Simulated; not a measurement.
# Mn3GaC (Pm-3m): cell relaxations under several functionals in Python

Wanted for Mn3GaC (Pm-3m): cell relaxations under several functionals.

Computed with an electronic-structure code through its Python package. The levels of theory stand in the script.

### Step 1. The system

Symmetry: Pm-3m, No. 221, cubic system. Conventional cell: a = 3.896 Å, b = 3.896 Å, c = 3.896 Å, α = 90.00°, β = 90.00°, γ = 90.00°. Mn (site symmetry 4/mmm) has 2 C at 1.95 Å in its first shell of neighbours. Around Ga (site symmetry m-3m) lie 12 Mn at 2.75 Å. C (site symmetry m-3m) is surrounded by 6 Mn at 1.95 Å.

The script holds or builds the structure itself.

### Step 2. The code

Input file mn3gac_lattice.py:

```python
"""Relaxed cell of Mn3GaC under several functionals."""

import warnings

import dft as az
import numpy as np

ECUT = 550
OCCUPATIONS = "fermi_dirac"
SMEARING_WIDTH = 0.05

def edges_and_angles(cell):
    cell = np.asarray(cell)
    a, b, c = np.linalg.norm(cell, axis=1)
    cosines = cell[1] @ cell[2] / (b * c), cell[0] @ cell[2] / (a * c), cell[0] @ cell[1] / (a * b)
    return (a, b, c, *np.degrees(np.arccos(cosines)))


def main() -> None:
    warnings.simplefilter("ignore", az.DeckWarning)

    crystal = (
        az.Lattice.from_parameters(3.896, 3.896, 3.896, alpha=90.0, beta=90.0, gamma=90.0)
        .atom("Mn", (0.0, 0.5, 0.5))
        .atom("Mn", (0.5, 0.0, 0.5))
        .atom("Mn", (0.5, 0.5, 0.0))
        .atom("Ga", (0.0, 0.0, 0.0))
        .atom("C", (0.5, 0.5, 0.5))
        .moments(Mn=4)
    )

    base = (
        crystal.calculation()
        .basis(ECUT)
        .spin("collinear")
        .kpoints(8)
        .occupations(OCCUPATIONS, width=SMEARING_WIDTH)
        .relax(cell=True)
    )

    levels = [("pbesol", "none"), ("pbesol", "d3bj"), ("lda", "none")]
    print("level            a       b       c    alpha   beta  gamma  V/atom  steps")
    for name, dispersion in levels:
        seen = []
        run = base.functional(name, dispersion=dispersion).session().plan()
        outcome = run.execute(on_event=lambda e: seen.append(e) if e["event"] == "relax_step" else None)
        cell = outcome.lattice.cell_ang
        label = name if dispersion == "none" else f"{name}+{dispersion}"
        print("{:13s} {:7.4f} {:7.4f} {:7.4f} {:6.2f} {:6.2f} {:6.2f}".format(label, *edges_and_angles(cell)), f"{abs(np.linalg.det(cell)) / len(outcome.lattice.sites):7.3f} {len(seen):5d}")


if __name__ == "__main__":
    main()
```

### Step 3. Launch

The run is started by

```bash
$ python mn3gac_lattice.py
```

Log:

```text
level            a       b       c    alpha   beta  gamma  V/atom  steps
pbesol         3.7593  3.7593  3.7593  90.00  90.00  90.00  10.626     6
pbesol+d3bj    3.7345  3.7345  3.7345  90.00  90.00  90.00  10.417     6
lda            3.7232  3.7232  3.7232  90.00  90.00  90.00  10.323     5
```

It took 6.2 min on 1 thread of Arm Neoverse V1, shared host; peak memory 0.61 GiB.

### Step 4. What each run gave

The 3 runs, in the order started:

| run | functional | dispersion | energy (eV/atom) | final volume (Å³/atom) | pressure (GPa) | moment (μB/cell) | SCF cycles in all | CPU time (s) |
| --- | --- | --- | --- | --- | --- | --- | --- | --- |
| 1 | pbesol | none | -3119.4079 | 10.63 | 0.00 | 3.82 | 63 | 130 |
| 2 | pbesol | d3bj | -3119.7244 | 10.42 | 0.00 | 3.72 | 62 | 130 |
| 3 | lda | none | -3094.9276 | 10.32 | -0.01 | 3.57 | 56 | 110 |

Energies are free energies F = E - TS of the smeared occupations. Totals hang on method, basis and potentials, so only like runs compare.

### Step 5. How the relaxation of run 1 went

Step by step:

```csv
step,energy from step 1 (eV/cell),largest force component (eV/Å),pressure (GPa),volume (Å³)
1,0.0000,0.0000,-18.14,59.14
2,-0.3402,0.0000,-8.69,55.32
3,-0.3903,0.0000,4.27,52.22
4,-0.4021,0.0000,0.13,53.10
5,-0.4021,0.0000,0.00,53.13
6,-0.4015,0.0000,0.00,53.13
```

Step 1 is the start. Step 6 repeats the geometry before it on a plane-wave basis chosen anew for that cell, so its energy need not be comparable with the rows above.

|  | before | after | change |
| --- | --- | --- | --- |
| a (Å) | 3.896 | 3.759 | -3.5 % |
| b (Å) | 3.896 | 3.759 | -3.5 % |
| c (Å) | 3.896 | 3.759 | -3.5 % |
| volume (Å³/atom) | 11.83 | 10.63 | -10.2 % |
| shortest distance (Å) | 1.948 | 1.880 | -3.5 % |
| space group (0.01 Å) | Pm-3m | Pm-3m | same |

Forces and stress were held to the start's 48 operations: a distortion of lower symmetry was not tested.

### Step 6. Path of the relaxation of run 3

Step by step:

```csv
step,E - E(step 1) (eV/cell),largest force component (eV/Å),pressure (GPa),volume (Å³)
1,0.0000,0.0000,-25.36,59.14
2,-0.6129,0.0000,-9.97,53.84
3,-0.6775,0.0000,3.72,50.89
4,-0.6856,0.0000,-0.03,51.61
5,-0.6844,0.0000,-0.01,51.61
```

Step 1 is the start. Step 5 repeats the geometry before it on a plane-wave basis chosen anew for that cell, so its energy need not be comparable with the rows above.

|  | before | after | change |
| --- | --- | --- | --- |
| a (Å) | 3.896 | 3.723 | -4.4 % |
| b (Å) | 3.896 | 3.723 | -4.4 % |
| c (Å) | 3.896 | 3.723 | -4.4 % |
| volume (Å³/atom) | 11.83 | 10.32 | -12.7 % |
| shortest distance (Å) | 1.948 | 1.862 | -4.4 % |
| space group (0.01 Å) | Pm-3m | Pm-3m | same |

The run keeps the 48 symmetry operations of the start, so it could not have lowered the symmetry.

### Step 7. Summary of results

| quantity | value |
| --- | --- |
| runs compared | 3 |
| relaxed volume | 10.32 (lda) to 10.63 Å³/atom (pbesol) |

From smallest to largest: LDA (10.32 Å³ an atom, -12.7 % against the start), PBEsol+D3BJ (10.42 Å³ an atom, -11.9 % against the start) and PBEsol (10.63 Å³ an atom, -10.2 % against the start). The spread is 2.9 % in volume. In run 1, the volume shrank by 10.2 % over 4 moves, and the space group stayed Pm-3m. In run 3, over 3 moves the cell shrank by 12.7 % in volume, and the space group stayed Pm-3m. Notes:
- Forces vanish by symmetry, so the ions can't move, and the end may be a saddle.
- For a metal this k-point mesh is coarse: on a finer one energies can move by several to tens of meV an atom and pressures by half a GPa or more, differences at one mesh by less.
